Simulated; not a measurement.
# CuO2 (Cmcm): density of states with PBEsol

Aim: the density of states of CuO2 with PBEsol.

Everything below comes from runs of the program. Logs are shortened: lines on timing, memory, paths and dates and some standing lists are left out, and cuts for length are marked.

### 1 The structure

The structure is orthorhombic, space group Cmcm (No. 63). The conventional cell has a = 2.825 Å, b = 10.421 Å, c = 4.343 Å, α = 90.00°, β = 90.00°, γ = 90.00°. Around Cu (site symmetry m2m) lie 4 O at 1.86 to 1.90 Å. O (site symmetry m2m) is surrounded by 2 Cu at 1.90 Å. O (site symmetry m2m) is surrounded by 2 Cu at 1.86 Å.

The cell comes from a database or a generator and needn't be the stable form of this composition.

### 2 Density of states, PBEsol

Contents of input.yaml:

```yaml
crystal:
  lattice:
    - [1.412615, -5.210747, 0.0]
    - [1.412615, 5.210747, 0.0]
    - [0.0, 0.0, 4.343424]
  atoms:
    - { symbol: Cu, position: [0.167253, 0.832747, 0.75] }
    - { symbol: Cu, position: [0.832747, 0.167253, 0.25] }
    - { symbol: O, position: [0.78897, 0.21103, 0.75] }
    - { symbol: O, position: [0.21103, 0.78897, 0.25] }
    - { symbol: O, position: [0.551486, 0.448514, 0.75] }
    - { symbol: O, position: [0.448514, 0.551486, 0.25] }
hamiltonian:
  xc: pbesol
  pseudopotentials: { kind: paw }
kpoints:
  mp_grid: { grid: [8, 8, 6] }
scf:
  occupations: { method: fermi_dirac, width: 0.05 }
  n_extra_bands: 15
output:
  forces: true
  stress: true
  eigenvalues: true
  dos: { projected: false, de: 0.05, nscf_kmesh: { grid: [12, 12, 9] } }
  write_density: true
  write_potential: true
  elf: true
  volumetric_format: npy
```

Potentials or basis: built-in PAW.

Started as:

```bash
$ dft run input.yaml --threads 2 --pin off --max-ram 5632MiB --backend cpu --events-out ev --progress --plain --runs-dir out
```

What it wrote:

```text
Warning: RAYON_NUM_THREADS=2 ignored (pool sized by the plan → 2); use --threads N
scf.n_extra_bands = 15 over 31 filled bands (N_el = 62.0): the run solves 46 bands
Engine: dft, x86_64-unknown-linux-gnu
Pseudopotentials: kind: paw
Pseudopotential: Cu, paw, valence charge 19, recommended cutoff 420 eV (normal), Cu.paw
Pseudopotential: O, paw, valence charge 6, recommended cutoff 420 eV (normal), O.paw
Functional definition: PBEsol
  exchange = pbesol_x
  correlation = pbesol_c
Crystal: 6 atoms, lattice volume = 63.942 Å³
Basis set: ecut = 420 eV, 1259 PW (Γ), exchange–correlation on 80×80×60 points (8 copies of the dense FFT grid, shifted against one another)
Bands: 46, of which v1, the nominal top of the filled ones, is band 31 counted from 1 (30 counted from 0)
Symmetry: 8 space group operations
Space group: Cmcm (ITA 63), of the structure as read, at distance tolerance 4.0e-5 Å
k-points: 84 of 384
Non-local potential: Cu, projectors of the file, l = 0: 3, l = 1: 2, l = 2: 3, l = 3: 1
Non-local potential: O, projectors of the file, l = 0: 2, l = 1: 2, l = 2: 1
PAW form: soft (Blöchl's): semilocal exchange-correlation on the pseudo side does not see the compensation charge
PAW frozen core: Cu, regenerated for the run's functional, and the local potential with it (the file was generated under x = pbe(κ = 0.804, μ = 0.2195149727645171), c = pbe(β = 0.06672455060314922))
PAW frozen core: O, regenerated for the run's functional, and the local potential with it (the file was generated under x = pbe(κ = 0.804, μ = 0.2195149727645171), c = pbe(β = 0.06672455060314922))
PAW one-centre angular grid: Cu, 590 points (default); XC on 64 Gauss nodes
PAW one-centre angular grid: O, 110 points (default); XC on 64 Gauss nodes
Initial density: superposition of atomic densities (neutral atoms: chi_scale 0, normalization atom), corrected by the library's trained network
Initial wavefunctions: pseudopotential atomic-orbital guess
Functional: x = pbesol(κ = 0.804, μ = 0.12345679012345678), c = pbesol(β = 0.046)
SCF iter   1: F=—  HF=-15411.099320 eV  |F-HF|=—  |Δ(HF+E_count)|=         —  Δρ=1.55e-2  dr2=8.54e-2  ethr=1.77e-3  ⟨swp⟩=5.2  Hψ=14909  notcnv=0  defer=156
preconditioner: auto → LDOS  [metal: Δε(μ)=0.007 eV  Ē_g=17.005 eV  σ=0.050 eV  W_gap=0.04  n_scr=14 (ndim 8)  ℏωp=31.5 eV  f_vac=0.120  D(μ)=4.35/eV (n_scr^D=44)  β→1.0]
SCF iter   2: F=—  HF=-15411.097337 eV  |F-HF|=—  |Δ(HF+E_count)|=   1.98e-3  Δρ=1.78e-2  dr2=9.97e-2  ethr=1.38e-4  ⟨swp⟩=2.0  Hψ=7875  notcnv=0  defer=524
SCF iter   3: F=—  HF=-15411.069204 eV  |F-HF|=—  |Δ(HF+E_count)|=   2.81e-2  Δρ=6.44e-3  dr2=1.96e-2  ethr=1.38e-4  ⟨swp⟩=2.0  Hψ=6511  notcnv=0  defer=524
SCF iter   4: F=—  HF=-15411.067205 eV  |F-HF|=—  |Δ(HF+E_count)|=   2.00e-3  Δρ=1.51e-3  dr2=9.43e-4  ethr=3.15e-5  ⟨swp⟩=1.9  Hψ=3484  notcnv=0  defer=524
SCF iter   5: F=—  HF=-15411.067091 eV  |F-HF|=—  |Δ(HF+E_count)|=   1.14e-4  Δρ=4.28e-4  dr2=8.93e-5  ethr=1.52e-6  ⟨swp⟩=2.0  Hψ=4771  notcnv=0  defer=524
SCF iter   6: F=—  HF=-15411.067181 eV  |F-HF|=—  |Δ(HF+E_count)|=   9.01e-5  Δρ=1.54e-4  dr2=1.24e-5  ethr=1.44e-7  ⟨swp⟩=1.0  Hψ=3340  notcnv=0  defer=524
SCF iter   7: F=—  HF=-15411.067180 eV  |F-HF|=—  |Δ(HF+E_count)|=   1.17e-6  Δρ=5.97e-5  dr2=1.73e-6  ethr=1.99e-8  ⟨swp⟩=1.0  Hψ=3340  notcnv=0  defer=524
SCF iter   8: F=—  HF=-15411.067180 eV  |F-HF|=—  |Δ(HF+E_count)|=   1.66e-7  Δρ=2.07e-5  dr2=1.89e-7  ethr=2.79e-9  ⟨swp⟩=1.0  Hψ=3341  notcnv=0  defer=524
SCF iter   9: F=-15411.067180 eV  HF=-15411.067180 eV  |F-HF|=4.98e-8  |Δ(HF+E_count)|=   7.26e-9  Δρ=9.55e-6  dr2=4.95e-8  ethr=1.61e-10  ⟨swp⟩=12.4  Hψ=24347  notcnv=0
SCF 1 converged in 9 iterations: F = -15411.067180 eV  dr2 = 4.95e-8
NSCF: frozen V_eff on 215 k-points
SCF converged after 9 iterations
Free energy (F): -15411.067180 eV
Harris-Foulkes:  -15411.067180 eV  (|F-HF|=4.98e-8)
Internal energy: -15411.029667 eV  (E = F + TS)
E sigma→0 (E₀):  -15411.048424 eV
Entropy (-TS):   -0.037512 eV (-6.252 meV/atom)
Fermi energy:    7.343128 eV
--- Per-component energies (eV) ---
  E_band       = -1115.928870
  E_kinetic    = 1272.559821
  E_local      = -12224.472582  (includes V_loc(G=0)·N_el)
  E_nonlocal   = 950.310328
  E_hartree    = 5233.255881
  E_xc         = -463.620801
  E_vxc        = -596.897336  (∫ρ·V_xc dr)
  E_paw        = -3829.673077  (= ΣΔE_a)
  E_vpaw       = -983.973380  (= ΣTr[D̂ρ^β])
  E_aug_tail   = 0.009430  (compensation charges beyond the density's cutoff)
  E_ewald      = -6349.952223
  E_core_change = 0.553556  (= ΣΔE_core)
  E_smearing   = -0.037512  (= −TS)
  E_closure    = -0.000000  (closes the sum)
  Σ components = -15411.067180   (vs F -15411.067180, Δ=0.00e0)
--- Forces (eV/Å), atoms counted from 1 ---
  atom   1  Cu     0.00000000    -0.00847446    -0.00000000
  atom   2  Cu     0.00000000     0.00847446     0.00000000
  atom   3  O      0.00000000     0.50956870     0.00000000
  atom   4  O      0.00000000    -0.50956870    -0.00000000
  atom   5  O      0.00000000    -0.37159961    -0.00000000
  atom   6  O      0.00000000     0.37159961     0.00000000
  max |Σ_I F_I| component: 1.11e-16 eV/Å
--- Stress (GPa, compression-positive) ---
      -10.893042      -0.000000      -0.000000
       -0.000000      -8.578477      -0.000000
       -0.000000      -0.000000      -6.700440
  P = ⅓ Tr σ = -8.7240 GPa (-87.240 kbar)
--- Band table (eV; the first three rows and the last of 84) ---
  k-point 0: bands = ["-105.9656", "-105.9652", "-63.7196", "-63.7182", "-63.6094", "-63.6069", "-62.9970", "-62.9929", "-11.8389", "-10.2998", "-10.1341", "-9.4888", "1.1487", "1.3502", "1.3512", "1.5780", "1.7065", "3.0771", "3.9570", "4.0674", "4.2169", "4.4270", "4.7212", "4.9757", "4.9878", "5.6425", "5.9173", "5.9765", "6.2314", "6.2862", "6.7188", "7.2413", "8.3205", "8.6064", "13.1854", "17.4794", "18.1412", "18.7625", "18.9834", "20.1361", "22.9852", "23.7370", "24.0071", "25.7143", "26.9970", "27.0166"]
  k-point 1: bands = ["-105.9656", "-105.9653", "-63.7195", "-63.7183", "-63.6092", "-63.6070", "-62.9967", "-62.9931", "-11.7461", "-10.4150", "-10.0883", "-9.5279", "1.0366", "1.3040", "1.4855", "1.5852", "1.6969", "3.2340", "3.7326", "4.0144", "4.2047", "4.3626", "4.7776", "5.0845", "5.0870", "5.1821", "5.6288", "6.0080", "6.2194", "6.8927", "7.0035", "7.1034", "8.3424", "8.5884", "13.5674", "17.3841", "17.5375", "18.6552", "19.4696", "20.1829", "22.5068", "23.9656", "24.8383", "25.9897", "26.6140", "26.8665"]
  k-point 2: bands = ["-105.9655", "-105.9653", "-63.7192", "-63.7186", "-63.6087", "-63.6075", "-62.9960", "-62.9939", "-11.4860", "-10.7195", "-9.9641", "-9.6388", "0.9655", "1.1822", "1.6061", "1.6712", "1.7674", "2.9976", "3.5422", "3.9274", "4.1867", "4.2607", "4.8694", "4.9381", "5.2804", "5.3561", "5.5744", "5.9154", "6.1986", "6.6291", "7.2626", "7.6480", "8.3989", "8.5387", "14.5418", "16.8349", "17.1270", "17.9383", "20.2326", "20.4736", "22.3900", "24.2968", "25.6298", "26.1259", "26.2322", "26.5188"]
  k-point 83: bands = ["-105.9654", "-105.9654", "-63.7189", "-63.7189", "-63.6081", "-63.6081", "-62.9949", "-62.9949", "-10.9939", "-10.9939", "-9.9695", "-9.9695", "1.6629", "1.6629", "1.7146", "1.7146", "2.2039", "2.2039", "3.3850", "3.3850", "4.1596", "4.1596", "4.7246", "4.7246", "5.2335", "5.2335", "5.4052", "5.4052", "6.7762", "6.7762", "7.4140", "7.4140", "8.5654", "8.5654", "16.5656", "16.5656", "16.8224", "16.8224", "21.8800", "21.8800", "22.8607", "22.8607", "24.0468", "24.0468", "26.0044", "26.0044"]
```

dos.tsv:

```text
# E-E_F[eV]	g_bin_mean(E)[states/eV]	N(E)
# format = dft-dos/2
# fermi_ev = 7.340097
# fermi_mp_grid = 12 12 9
# fermi_mp_shift = 0 0 0
# nscf_kmesh_grid = 12 12 9
# nscf_kmesh_shift = 0 0 0
# tetrahedron_fermi_ev = 7.346562
# g_bin_mean(E): the states in a bin one row spacing wide, centred on E, divided by that spacing. States that the method places at a single energy (under output.dos.method: tetrahedron, those of a tetrahedron whose four corners have one energy) are counted whole in the row whose bin holds that energy (on the edge of two bins, in the lower row). The sum of g_bin_mean over a run of rows, times the row spacing, is the number of states from half a spacing under the first of them to half a spacing over the last (a plain sum, not the trapezoid rule).
-113.805735	0.000000e0	0.000000e0
-113.755735	0.000000e0	0.000000e0
-113.705735	0.000000e0	0.000000e0
-113.655735	0.000000e0	0.000000e0
-113.605735	0.000000e0	0.000000e0
-113.555735	0.000000e0	0.000000e0
[... 2687 lines left out ...]
20.844265	0.000000e0	9.200000e1
20.894265	0.000000e0	9.200000e1
```

Wall time 28 s (2 threads of AMD EPYC, shared host); peak memory 0.7 GiB.

Results:

```
Free energy                          : -15411.0672 eV
Pressure                             : -8.7 GPa
Largest force                        : 0.510 eV/Å
Band gap on the k mesh               : none (metal or under the smearing width)
Density of states at the Fermi level : 6.50 states/eV per cell
```

Forces in eV/Å, atoms in the order of the input:
```
Cu   0.000 -0.008  0.000
Cu   0.000  0.008  0.000
O    0.000  0.510  0.000
O    0.000 -0.510  0.000
O    0.000 -0.372  0.000
O    0.000  0.372  0.000
```

States per cell in windows of 1 eV (zero at the Fermi level; states under -8 eV left out):
```csv
from (eV),total
-8.0,0.00
-7.0,1.99
-6.0,7.36
-5.0,5.14
-4.0,6.82
-3.0,8.27
-2.0,5.23
-1.0,3.59
0.0,5.19
1.0,0.41
2.0,0.00
3.0,0.00
4.0,0.00
5.0,0.01
6.0,0.17
7.0,0.40
```

Caveat: the pressure holds a Pulay correction of +0.9 GPa for the finite cutoff; the run has no spin polarisation; semilocal functionals often make such compounds metallic where correlation or magnetic order opens a gap, which also shifts bond lengths; the PAW data sets come from PBE, with cores solved anew for the run's functional, which leaves a small shift of forces and pressure; the density of states is complete only up to the lowest level of the last band computed. With open d or f shells a metallic result of PBEsol can be an artefact of self-interaction; +U or a hybrid may open a gap.
